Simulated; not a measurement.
# Sb2Pt3: a trial structure relaxed, part 3 of 4

Aim: relax Sb2Pt3 from this start, structure listed in a database for this formula (Ibam, No. 72), and see where it ends.

DFT PBE, scalar-relativistic, plane waves, PAW. Earlier steps stand in the parts before.

## 4. Relaxing cell and atoms

File input.yaml:

```yaml
crystal:
  lattice:
    - [-3.299557289, 5.5528237485, 2.6986640466]
    - [3.299557289, -5.5528237485, 2.6986640466]
    - [3.299557289, 5.5528237485, -2.6986640466]
  atoms:
    - { symbol: Sb, position: [0.3453644892, 0.2599768901, 0.6053413792] }
    - { symbol: Sb, position: [0.6546355108, 0.7400231099, 0.3946586208] }
    - { symbol: Sb, position: [0.1546355108, 0.7599768901, 0.9146124009] }
    - { symbol: Sb, position: [0.8453644892, 0.2400231099, 0.0853875991] }
    - { symbol: Pt, position: [0.8907913581, 0.6295484514, 0.5203398094] }
    - { symbol: Pt, position: [0.1092086419, 0.3704515486, 0.4796601906] }
    - { symbol: Pt, position: [0.3907913581, 0.8704515486, 0.2612429067] }
    - { symbol: Pt, position: [0.6092086419, 0.1295484514, 0.7387570933] }
    - { symbol: Pt, position: [0.75, 0.75, 0.0] }
    - { symbol: Pt, position: [0.25, 0.25, 0.0] }
basis:
  ecutwfc: 420
kpoints:
  mp_grid: { grid: [10, 10, 10] }
hamiltonian:
  xc: pbe
scf:
  occupations: { method: gaussian, width: 0.1 }
output:
  forces: true
  stress: true
  eigenvalues: true
relax:
  adjacent_minimum: "off"
  f_tol: 0.01
  max_steps: 80
  cell: { stress_tol: 0.05 }
```

The run is started by

```console
$ dft run input.yaml --threads 4 --pin off --max-ram 8192MiB --backend cpu --events-out ev --progress --plain --runs-dir out
```

The log of the run:

```text
Warning: RAYON_NUM_THREADS=4 ignored (pool sized by the plan → 4); use --threads N
Engine: dft, aarch64-unknown-linux-gnu
Pseudopotentials: kind: paw
Pseudopotential: Sb, paw, valence charge 15, recommended cutoff 420 eV (normal), Sb.paw
Pseudopotential: Pt, paw, valence charge 18, recommended cutoff 420 eV (normal), Pt.paw
Functional definition: PBE
  parameter kappa = 0.804
  parameter beta = 0.06672455060314922
  exchange = pbe_x(kappa = kappa, mu = beta*pi^2/3)
  correlation = pbe_c(beta = beta)
Crystal: 10 atoms, lattice volume = 197.778 Å³
Basis set: ecut = 420 eV, 3865 PW (Γ), exchange–correlation on 96×96×96 points (8 copies of the dense FFT grid, shifted against one another)
Bands: 101, of which v1, the nominal top of the filled ones, is band 84 counted from 1 (83 counted from 0)
Symmetry: 8 space group operations
Space group: Ibam (ITA 72), of the structure as read, at distance tolerance 5.8e-5 Å
k-points: 171 of 1000
Non-local potential: Sb, projectors of the file, l = 0: 2, l = 1: 2, l = 2: 2, l = 3: 2
Non-local potential: Pt, projectors of the file, l = 0: 3, l = 1: 2, l = 2: 2, l = 3: 1
PAW form: soft (Blöchl's): semilocal exchange-correlation on the pseudo side does not see the compensation charge
PAW one-centre angular grid: Sb, 590 points (default); XC on 64 Gauss nodes
PAW one-centre angular grid: Pt, 590 points (default); XC on 64 Gauss nodes
Initial density: superposition of atomic densities (neutral atoms: chi_scale 0, normalization atom), corrected by the library's trained network
Initial wavefunctions: pseudopotential atomic-orbital guess
Functional: x = pbe(κ = 0.804, μ = 0.2195149727645171), c = pbe(β = 0.06672455060314922)
SCF iter   1: F=—  HF=-101079.507274 eV  |F-HF|=—  |Δ(HF+E_count)|=         —  Δρ=4.91e-3  dr2=5.87e-2  ethr=1.77e-3  ⟨swp⟩=5.6  Hψ=63044  notcnv=0  defer=244
preconditioner: auto → Kerker (q_TF=auto, 2.655 Å⁻¹)  [metal: Δε(μ)=0.021 eV  Ē_g=8.208 eV  σ=0.100 eV  W_gap=0.12  n_scr=60 (ndim 8)  ℏωp=23.6 eV  f_vac=0.001  D(μ)=2.67/eV (n_scr^D=14)]
SCF iter   2: F=—  HF=-101079.503606 eV  |F-HF|=—  |Δ(HF+E_count)|=   3.67e-3  Δρ=2.73e-3  dr2=2.22e-2  ethr=3.49e-5  ⟨swp⟩=2.0  Hψ=20427  notcnv=0  defer=321
SCF iter   3: F=—  HF=-101079.500784 eV  |F-HF|=—  |Δ(HF+E_count)|=   2.82e-3  Δρ=5.18e-4  dr2=1.08e-3  ethr=1.32e-5  ⟨swp⟩=2.0  Hψ=21097  notcnv=0  defer=321
SCF iter   4: F=—  HF=-101079.500573 eV  |F-HF|=—  |Δ(HF+E_count)|=   2.11e-4  Δρ=1.62e-4  dr2=1.46e-4  ethr=6.42e-7  ⟨swp⟩=2.0  Hψ=22426  notcnv=0  defer=321
SCF iter   5: F=—  HF=-101079.500547 eV  |F-HF|=—  |Δ(HF+E_count)|=   2.59e-5  Δρ=6.58e-5  dr2=1.91e-5  ethr=8.67e-8  ⟨swp⟩=2.2  Hψ=22372  notcnv=0  defer=321
SCF iter   6: F=—  HF=-101079.500439 eV  |F-HF|=—  |Δ(HF+E_count)|=   1.08e-4  Δρ=2.06e-5  dr2=1.96e-6  ethr=1.14e-8  ⟨swp⟩=2.0  Hψ=21722  notcnv=0  defer=321
SCF iter   7: F=-101079.500439 eV  HF=-101079.500439 eV  |F-HF|=1.02e-8  |Δ(HF+E_count)|=   1.32e-7  Δρ=5.74e-6  dr2=8.59e-8  ethr=5.95e-11  ⟨swp⟩=9.1  Hψ=84649  notcnv=0
SCF 1 converged in 7 iterations: F = -101079.500439 eV  dr2 = 8.59e-8
relax step   1: F+E_penalty+E_count = -101079.50043854 eV  Δ(F+E_penalty+E_count) = +0.000e0 eV  max|allowed force component| = 5.550e-2 eV/Å  Δτ_max = 0.0000 Å  P = -0.078 GPa  Ω = 197.778 Å³  (7 SCF iters, dr2 threshold 1.00e-7 eV, accepted)
Crystal: 10 atoms, lattice volume = 196.652 Å³
Basis set: ecut = 420 eV, 3841 PW (Γ), exchange–correlation on 96×96×96 points (8 copies of the dense FFT grid, shifted against one another)
Initial density: handed on by an earlier stage of this run
Initial wavefunctions: those handed on with the density
iter 1 solved again at ethr=3.40e-6 eV; its pass at ethr=3.10e-3 eV (dr2=5.72e-3 eV) is discarded
SCF iter   1: F=—  HF=-101079.500295 eV  |F-HF|=—  |Δ(HF+E_count)|=         —  Δρ=2.28e-3  dr2=5.65e-3  ethr=3.40e-6  ⟨swp⟩=2.0  Hψ=84113  notcnv=0
preconditioner: auto → Kerker (q_TF=auto, 2.658 Å⁻¹)  [metal: Δε(μ)=0.007 eV  Ē_g=8.230 eV  σ=0.100 eV  W_gap=0.04  n_scr=60 (ndim 8)  ℏωp=23.7 eV  f_vac=0.000  D(μ)=2.55/eV (n_scr^D=14)]
SCF iter   2: F=—  HF=-101079.499274 eV  |F-HF|=—  |Δ(HF+E_count)|=   1.02e-3  Δρ=1.25e-3  dr2=1.75e-3  ethr=3.37e-6  ⟨swp⟩=1.0  Hψ=17271  notcnv=0
SCF iter   3: F=—  HF=-101079.498909 eV  |F-HF|=—  |Δ(HF+E_count)|=   3.66e-4  Δρ=1.50e-4  dr2=7.42e-5  ethr=1.04e-6  ⟨swp⟩=2.0  Hψ=23029  notcnv=0
SCF iter   4: F=—  HF=-101079.498803 eV  |F-HF|=—  |Δ(HF+E_count)|=   1.06e-4  Δρ=5.15e-5  dr2=1.60e-5  ethr=4.42e-8  ⟨swp⟩=1.3  Hψ=18153  notcnv=0
SCF iter   5: F=—  HF=-101079.498802 eV  |F-HF|=—  |Δ(HF+E_count)|=   1.55e-6  Δρ=2.05e-5  dr2=1.63e-6  ethr=9.51e-9  ⟨swp⟩=2.5  Hψ=26278  notcnv=0
SCF iter   6: F=—  HF=-101079.498802 eV  |F-HF|=—  |Δ(HF+E_count)|=   1.73e-7  Δρ=7.04e-6  dr2=2.32e-7  ethr=9.72e-10  ⟨swp⟩=2.8  Hψ=28372  notcnv=0
SCF iter   7: F=-101079.498801 eV  HF=-101079.498801 eV  |F-HF|=3.06e-10  |Δ(HF+E_count)|=   6.39e-9  Δρ=1.89e-6  dr2=1.08e-8  ethr=1.15e-10  ⟨swp⟩=4.5  Hψ=54872  notcnv=0
SCF 2 converged in 7 iterations: F = -101079.498801 eV  dr2 = 1.08e-8
relax step   2: F+E_penalty+E_count = -101079.49880150 eV  Δ(F+E_penalty+E_count) = +1.637e-3 eV  max|allowed force component| = 1.007e-1 eV/Å  Δτ_max = 0.0238 Å  P = +0.351 GPa  Ω = 196.652 Å³  energy of the carried Pulay correction = +4.796e-4 eV  (7 SCF iters, dr2 threshold 1.92e-7 eV, rejected (line search))
Crystal: 10 atoms, lattice volume = 197.514 Å³
Basis set: ecut = 420 eV, 3861 PW (Γ), exchange–correlation on 96×96×96 points (8 copies of the dense FFT grid, shifted against one another)
iter 1 solved again at ethr=1.15e-6 eV; its pass at ethr=3.10e-3 eV (dr2=1.94e-3 eV) is discarded
SCF iter   1: F=—  HF=-101079.503211 eV  |F-HF|=—  |Δ(HF+E_count)|=         —  Δρ=1.32e-3  dr2=2.15e-3  ethr=1.15e-6  ⟨swp⟩=2.3  Hψ=70285  notcnv=0
preconditioner: auto → Kerker (q_TF=auto, 2.656 Å⁻¹)  [metal: Δε(μ)=0.010 eV  Ē_g=8.216 eV  σ=0.100 eV  W_gap=0.06  n_scr=60 (ndim 8)  ℏωp=23.6 eV  f_vac=0.000  D(μ)=2.64/eV (n_scr^D=14)]
SCF iter   2: F=—  HF=-101079.502854 eV  |F-HF|=—  |Δ(HF+E_count)|=   3.56e-4  Δρ=7.15e-4  dr2=6.46e-4  ethr=1.15e-6  ⟨swp⟩=1.0  Hψ=17271  notcnv=0
SCF iter   3: F=—  HF=-101079.502715 eV  |F-HF|=—  |Δ(HF+E_count)|=   1.39e-4  Δρ=8.92e-5  dr2=2.43e-5  ethr=3.85e-7  ⟨swp⟩=2.0  Hψ=22638  notcnv=0
SCF iter   4: F=—  HF=-101079.502719 eV  |F-HF|=—  |Δ(HF+E_count)|=   3.82e-6  Δρ=2.75e-5  dr2=5.49e-6  ethr=1.45e-8  ⟨swp⟩=2.1  Hψ=22746  notcnv=0
SCF iter   5: F=—  HF=-101079.502603 eV  |F-HF|=—  |Δ(HF+E_count)|=   1.16e-4  Δρ=1.04e-5  dr2=5.73e-7  ethr=3.27e-9  ⟨swp⟩=2.5  Hψ=26003  notcnv=0
SCF iter   6: F=—  HF=-101079.502603 eV  |F-HF|=—  |Δ(HF+E_count)|=   6.42e-8  Δρ=3.31e-6  dr2=3.52e-8  ethr=3.41e-10  ⟨swp⟩=2.3  Hψ=24392  notcnv=0
SCF iter   7: F=—  HF=-101079.502603 eV  |F-HF|=—  |Δ(HF+E_count)|=   1.41e-9  Δρ=9.75e-7  dr2=3.05e-9  ethr=2.10e-11  ⟨swp⟩=2.0  Hψ=23660  notcnv=0
SCF iter   8: F=—  HF=-101079.502603 eV  |F-HF|=—  |Δ(HF+E_count)|=  3.49e-10  Δρ=2.97e-7  dr2=2.40e-10  ethr=1.82e-12  ⟨swp⟩=2.0  Hψ=24084  notcnv=0
SCF iter   9: F=-101079.502603 eV  HF=-101079.502603 eV  |F-HF|=2.91e-11  |Δ(HF+E_count)|=  2.91e-11  Δρ=9.40e-8  dr2=3.84e-11  ethr=1.00e-12  ⟨swp⟩=4.0  Hψ=53319  notcnv=0
SCF 3 converged in 9 iterations: F = -101079.502603 eV  dr2 = 3.84e-11
relax step   3: F+E_penalty+E_count = -101079.50260320 eV  Δ(F+E_penalty+E_count) = -2.165e-3 eV  max|allowed force component| = 5.516e-3 eV/Å  Δτ_max = 0.0118 Å  P = -0.056 GPa  Ω = 197.514 Å³  energy of the carried Pulay correction = +1.123e-4 eV  (9 SCF iters, accepted)
[... 12 lines left out ...]
relax step   4: F+E_penalty+E_count = -101079.50267786 eV  Δ(F+E_penalty+E_count) = -7.466e-5 eV  max|allowed force component| = 1.774e-3 eV/Å  Δτ_max = 0.0005 Å  P = +0.033 GPa  Ω = 197.394 Å³  energy of the carried Pulay correction = +1.633e-4 eV  (6 SCF iters, dr2 threshold 2.62e-8 eV, accepted)
Initial wavefunctions: pseudopotential atomic-orbital guess (no wavefunctions were taken with the density)
iter 1 solved again at ethr=4.10e-8 eV; its pass at ethr=3.10e-3 eV (dr2=6.89e-5 eV) is discarded
SCF iter   1: F=—  HF=-101079.502609 eV  |F-HF|=—  |Δ(HF+E_count)|=         —  Δρ=1.94e-5  dr2=3.34e-8  ethr=4.10e-8  ⟨swp⟩=3.9  Hψ=106547  notcnv=0
preconditioner: auto → Kerker (q_TF=auto, 2.656 Å⁻¹)  [metal: Δε(μ)=0.003 eV  Ē_g=8.220 eV  σ=0.100 eV  W_gap=0.01  n_scr=60 (ndim 8)  ℏωp=23.6 eV  f_vac=0.000  D(μ)=2.64/eV (n_scr^D=14)]
SCF iter   2: F=—  HF=-101079.502503 eV  |F-HF|=—  |Δ(HF+E_count)|=   1.06e-4  Δρ=9.83e-6  dr2=8.12e-9  ethr=1.99e-11  ⟨swp⟩=2.9  Hψ=34137  notcnv=0
iter 3 did not close the SCF: its close was put off for the readings that it lacked (scf_convergence_deferred on its scf_iter line)
SCF iter   3: F=-101079.502504 eV  HF=-101079.502504 eV  |F-HF|=9.02e-10  |Δ(HF+E_count)|=   1.04e-6  Δρ=4.29e-7  dr2=8.46e-11  ethr=4.83e-12  ⟨swp⟩=2.0  Hψ=31634  notcnv=0
iter 4 did not close the SCF: its close was put off for the readings that it lacked (scf_convergence_deferred on its scf_iter line)
SCF iter   4: F=-101079.502504 eV  HF=-101079.502504 eV  |F-HF|=1.46e-11  |Δ(HF+E_count)|=  9.60e-10  Δρ=5.49e-8  dr2=8.50e-12  ethr=1.00e-12  ⟨swp⟩=1.0  Hψ=17271  notcnv=0
iter 5 did not close the SCF: its close was put off for the readings that it lacked (scf_convergence_deferred on its scf_iter line)
SCF iter   5: F=-101079.502504 eV  HF=-101079.502504 eV  |F-HF|=0.00e0  |Δ(HF+E_count)|=  1.46e-11  Δρ=1.93e-8  dr2=2.24e-12  ethr=1.00e-12  ⟨swp⟩=1.0  Hψ=17271  notcnv=0
iter 6 did not close the SCF: its close was put off for the readings that it lacked (scf_convergence_deferred on its scf_iter line)
SCF iter   6: F=-101079.502504 eV  HF=-101079.502504 eV  |F-HF|=0.00e0  |Δ(HF+E_count)|=  1.46e-11  Δρ=6.87e-9  dr2=3.52e-13  ethr=1.00e-12  ⟨swp⟩=1.0  Hψ=17271  notcnv=0
SCF iter   7: F=-101079.502504 eV  HF=-101079.502504 eV  |F-HF|=2.91e-11  |Δ(HF+E_count)|=  1.46e-11  Δρ=2.14e-9  dr2=1.01e-14  ethr=1.00e-12  ⟨swp⟩=2.0  Hψ=38208  notcnv=0
SCF 5 converged in 7 iterations: F = -101079.502504 eV  dr2 = 1.01e-14
relax step   5: F+E_penalty+E_count = -101079.50250440 eV  Δ(F+E_penalty+E_count) = +1.735e-4 eV  max|allowed force component| = 1.803e-3 eV/Å  Δτ_max = 0.0000 Å  P = +0.034 GPa  Ω = 197.394 Å³  stress off target by 3.52e-2 GPa  SCF on the basis re-selected at this cell (its energy is not comparable with the rows above)  (7 SCF iters)
basis re-selected at this cell: Δ(F+E_penalty+E_count) = +1.735e-4 eV, ΔP = +0.001 GPa vs the last step (what re-selecting the basis moved, of the pressure what is left beyond the Pulay correction that the steps carried, after the strain that the cell walked since its last selection, with what the two solves' SCF thresholds leave and, on support functions, any second-order correction that the steps lacked; it is no measure of the basis error at this ecutwfc). This SCF's stress stands 3.52e-2 GPa from its target on what of the cell is left free (relax.cell.stress_tol is 5.00e-2 GPa) and its largest allowed force component is 1.80e-3 eV/Å (relax.f_tol is 1.00e-2 eV/Å): within both
SCF converged after 7 iterations
Free energy (F): -101079.502504 eV
Harris-Foulkes:  -101079.502504 eV  (|F-HF|=2.91e-11)
Internal energy: -101079.489324 eV  (E = F + TS)
E sigma→0 (E₀):  -101079.495914 eV
Entropy (-TS):   -0.013180 eV (-1.318 meV/atom)
Fermi energy:    16.921604 eV
--- Per-component energies (eV) ---
  E_band       = -1726.588621
  E_kinetic    = 4663.400685
  E_local      = -16922.168920  (includes V_loc(G=0)·N_el)
  E_nonlocal   = 2657.554873
  E_hartree    = 6903.321750
  E_xc         = -2126.827926
  E_vxc        = -2205.489391  (∫ρ·V_xc dr)
  E_paw        = -75036.218133  (= ΣΔE_a)
  E_vpaw       = -3726.530535  (= ΣTr[D̂ρ^β])
  E_aug_tail   = 0.001163  (compensation charges beyond the density's cutoff)
  E_ewald      = -21218.552816
  E_smearing   = -0.013180  (= −TS)
  E_closure    = -0.000000  (closes the sum)
  Σ components = -101079.502504   (vs F -101079.502504, Δ=0.00e0)
--- Forces (eV/Å), atoms counted from 1 ---
  atom   1  Sb    -0.00045496    -0.00180334     0.00000000
  atom   2  Sb     0.00045496     0.00180334     0.00000000
  atom   3  Sb    -0.00045496     0.00180334     0.00000000
  atom   4  Sb     0.00045496    -0.00180334    -0.00000000
  atom   5  Pt    -0.00089690    -0.00096067     0.00000000
  atom   6  Pt     0.00089690     0.00096067    -0.00000000
  atom   7  Pt     0.00089690    -0.00096067     0.00000000
  atom   8  Pt    -0.00089690     0.00096067     0.00000000
  atom   9  Pt     0.00000000     0.00000000     0.00000000
  atom  10  Pt    -0.00000000     0.00000000     0.00000000
  max |Σ_I F_I| component: 3.47e-18 eV/Å
--- Stress (GPa, compression-positive) ---
        0.034474       0.000000       0.000000
        0.000000       0.031660       0.000000
        0.000000       0.000000       0.035155
  P = ⅓ Tr σ = 0.0338 GPa (0.338 kbar)
--- Band table (eV; the first three rows and the last of 171) ---
  k-point 0: bands = ["-81.5402", "-81.5234", "-81.2745", "-81.2731", "-81.2722", "-81.2710", "-36.0054", "-35.7931", "-35.7846", "-35.7583", "-35.7453", "-35.6647", "-35.5871", "-35.5751", "-35.5651", "-35.5493", "-35.5318", "-35.5212", "-35.5164", "-35.5076", "-35.4918", "-35.4894", "-35.4761", "-35.4749", "-12.4168", "-12.4166", "-12.4118", "-12.4110", "-12.4103", "-12.4071", "-12.4054", "-12.3952", "-12.3853", "-12.3823", "-12.3734", "-12.3708", "-12.3703", "-12.3664", "-12.3655", "-12.3628", "-12.3621", "-12.3586", "-12.3570", "-12.3559", "4.6315", "6.6267", "7.2057", "7.2398", "10.1166", "10.9461", "11.3352", "11.4134", "11.8341", "11.8478", "11.9753", "12.2581", "12.3163", "12.3276", "12.4159", "12.4396", "12.6151", "12.8319", "12.9444", "13.3908", "13.4808", "13.6136", "13.7674", "13.9165", "14.0233", "14.0758", "14.2877", "14.4367", "14.5526", "14.6110", "14.6843", "14.8395", "14.9793", "15.0977", "15.2727", "15.4367", "15.6035", "15.8038", "15.8791", "16.1468", "17.1617", "17.4224", "17.6554", "17.8421", "18.8713", "20.3887", "20.6877", "21.1526", "21.1777", "22.0905", "22.9712", "23.4452", "23.7169", "23.9963", "24.0278", "24.2894", "24.4075"]
  k-point 1: bands = ["-81.5402", "-81.5234", "-81.2745", "-81.2731", "-81.2722", "-81.2710", "-36.0054", "-35.7931", "-35.7847", "-35.7583", "-35.7453", "-35.6648", "-35.5867", "-35.5750", "-35.5651", "-35.5500", "-35.5315", "-35.5212", "-35.5160", "-35.5076", "-35.4917", "-35.4896", "-35.4761", "-35.4750", "-12.4170", "-12.4167", "-12.4118", "-12.4109", "-12.4104", "-12.4072", "-12.4050", "-12.3953", "-12.3852", "-12.3824", "-12.3733", "-12.3708", "-12.3702", "-12.3665", "-12.3656", "-12.3629", "-12.3619", "-12.3588", "-12.3568", "-12.3559", "4.6766", "6.5842", "7.1845", "7.2198", "10.0970", "10.9672", "11.3472", "11.3598", "11.6902", "11.7676", "12.0072", "12.2465", "12.3280", "12.3322", "12.4421", "12.5526", "12.6439", "12.8480", "12.9715", "13.4564", "13.4755", "13.6071", "13.7868", "13.8799", "13.9104", "14.1702", "14.3356", "14.3595", "14.5415", "14.6115", "14.7840", "14.9637", "14.9879", "15.1078", "15.2224", "15.4054", "15.6886", "15.7485", "15.8867", "16.2506", "17.1241", "17.3477", "17.6519", "18.0731", "18.9257", "20.2646", "20.5841", "21.1177", "21.2444", "21.6264", "22.9136", "23.2134", "23.7718", "23.8359", "24.0205", "24.0685", "24.5404"]
  k-point 2: bands = ["-81.5402", "-81.5234", "-81.2745", "-81.2731", "-81.2722", "-81.2710", "-36.0054", "-35.7931", "-35.7847", "-35.7583", "-35.7454", "-35.6648", "-35.5857", "-35.5748", "-35.5653", "-35.5519", "-35.5308", "-35.5213", "-35.5150", "-35.5076", "-35.4917", "-35.4902", "-35.4761", "-35.4752", "-12.4178", "-12.4167", "-12.4117", "-12.4106", "-12.4104", "-12.4075", "-12.4040", "-12.3956", "-12.3851", "-12.3827", "-12.3729", "-12.3708", "-12.3698", "-12.3666", "-12.3659", "-12.3633", "-12.3614", "-12.3592", "-12.3564", "-12.3559", "4.8095", "6.4559", "7.1183", "7.1768", "10.0558", "10.9936", "11.2198", "11.4213", "11.4777", "11.6233", "12.0388", "12.1927", "12.3511", "12.3735", "12.5045", "12.6356", "12.8186", "12.8883", "12.9355", "13.4432", "13.5710", "13.6704", "13.7481", "13.8559", "13.9025", "14.0866", "14.3225", "14.5489", "14.6019", "14.7038", "14.8033", "14.9693", "15.0712", "15.0762", "15.1415", "15.3738", "15.7405", "15.8947", "16.0587", "16.4802", "16.9580", "17.1697", "17.9944", "18.2724", "19.1104", "19.9260", "20.3192", "20.7526", "21.0009", "21.5010", "22.6789", "22.9517", "23.4963", "23.5785", "24.1422", "24.2323", "24.6030"]
  k-point 170: bands = ["-81.5402", "-81.5234", "-81.2744", "-81.2731", "-81.2722", "-81.2710", "-36.0053", "-35.7931", "-35.7846", "-35.7583", "-35.7453", "-35.6648", "-35.5871", "-35.5748", "-35.5650", "-35.5494", "-35.5319", "-35.5211", "-35.5163", "-35.5074", "-35.4919", "-35.4893", "-35.4765", "-35.4749", "-12.4223", "-12.4172", "-12.4121", "-12.4111", "-12.4104", "-12.4065", "-12.4017", "-12.3937", "-12.3870", "-12.3820", "-12.3719", "-12.3717", "-12.3699", "-12.3668", "-12.3656", "-12.3621", "-12.3613", "-12.3603", "-12.3582", "-12.3524", "5.5618", "5.9647", "6.3946", "7.1759", "10.0777", "10.7800", "11.2135", "11.2209", "11.4392", "11.6815", "11.9694", "12.0498", "12.0874", "12.4236", "12.6010", "12.9640", "13.0839", "13.1853", "13.1880", "13.2290", "13.3165", "14.0517", "14.1888", "14.1973", "14.2057", "14.2349", "14.2590", "14.4266", "14.5524", "14.6197", "14.6260", "15.0821", "15.1871", "15.2325", "15.4344", "15.5082", "15.7624", "16.2046", "16.5485", "16.8998", "16.9621", "18.0098", "18.1327", "18.3681", "18.7101", "19.0799", "19.1041", "19.8198", "19.8276", "20.8162", "21.5432", "21.7031", "21.8335", "23.0666", "23.5003", "23.6521", "24.1812"]
--- Relaxed structure (4 steps of the walk, 3 accepted, 1 SCFs on fresh bases) ---
  F+E_penalty+E_count = -101079.50250440 eV   max|allowed force component| = 1.803e-3 eV/Å   (the final SCF, on the basis selected at the relaxed cell)
  cell:  # Å, volume = 197.3941 Å³
    - [-3.288294040998506, 5.562887853566806, 2.6977592384460345]
    - [3.288294040998506, -5.562887853566806, 2.6977592384460345]
    - [3.288294040998506, 5.562887853566806, -2.6977592384460345]
  atoms:
    - { symbol: Sb, position: [0.34446977095709364, 0.2610257008611872, 0.6054954718182808] }
    - { symbol: Sb, position: [0.6555302290429064, 0.7389742991388126, 0.394504528181719] }
    - { symbol: Sb, position: [0.15553022904290634, 0.7610257008611874, 0.9165559299040935] }
    - { symbol: Sb, position: [0.8444697709570934, 0.23897429913881263, 0.08344407009590643] }
    - { symbol: Pt, position: [0.8913254247117816, 0.6288846239658512, 0.5202100486776331] }
    - { symbol: Pt, position: [0.10867457528821821, 0.3711153760341487, 0.4797899513223668] }
    - { symbol: Pt, position: [0.3913254247117818, 0.8711153760341486, 0.26244080074593046] }
    - { symbol: Pt, position: [0.6086745752882181, 0.12888462396585124, 0.7375591992540693] }
    - { symbol: Pt, position: [0.75, 0.75, 4.749714281851699e-20] }
    - { symbol: Pt, position: [0.24999999999999997, 0.24999999999999997, 4.749714281851698e-20] }
```

Run time: 4.8 min. Hardware: 4 threads of Arm Neoverse V1, shared host; peak memory 2.4 GiB.

Step by step:

```
step  energy from step 1 (eV/cell)  largest force component (eV/Å)  pressure (GPa)  volume (Å³)
   1                        0.0000                          0.0555           -0.08       197.78
   2                        0.0016                          0.1007            0.35       196.65
   3                       -0.0022                          0.0055           -0.06       197.51
   4                       -0.0022                          0.0018            0.03       197.39
   5                       -0.0021                          0.0018            0.03       197.39
```

Step 1 is the start. Step 5 repeats the geometry before it on a plane-wave basis chosen anew for that cell, so its energy need not be comparable with the rows above. Step 2 was tried and not accepted.

Lengths and angles in the start's conventional setting:

|  | before | after | change |
| --- | --- | --- | --- |
| a (Å) | 6.599 | 6.577 | -0.3 % |
| b (Å) | 11.106 | 11.126 | +0.2 % |
| c (Å) | 5.397 | 5.396 | 0.0 % |
| volume (Å³/atom) | 19.78 | 19.74 | -0.2 % |
| shortest distance (Å) | 2.620 | 2.617 | -0.1 % |
| space group (0.01 Å) | Ibam | Ibam | same |

The run keeps the 8 symmetry operations of the start, so it could not have lowered the symmetry.

(Part 3 of 4 ends here.)
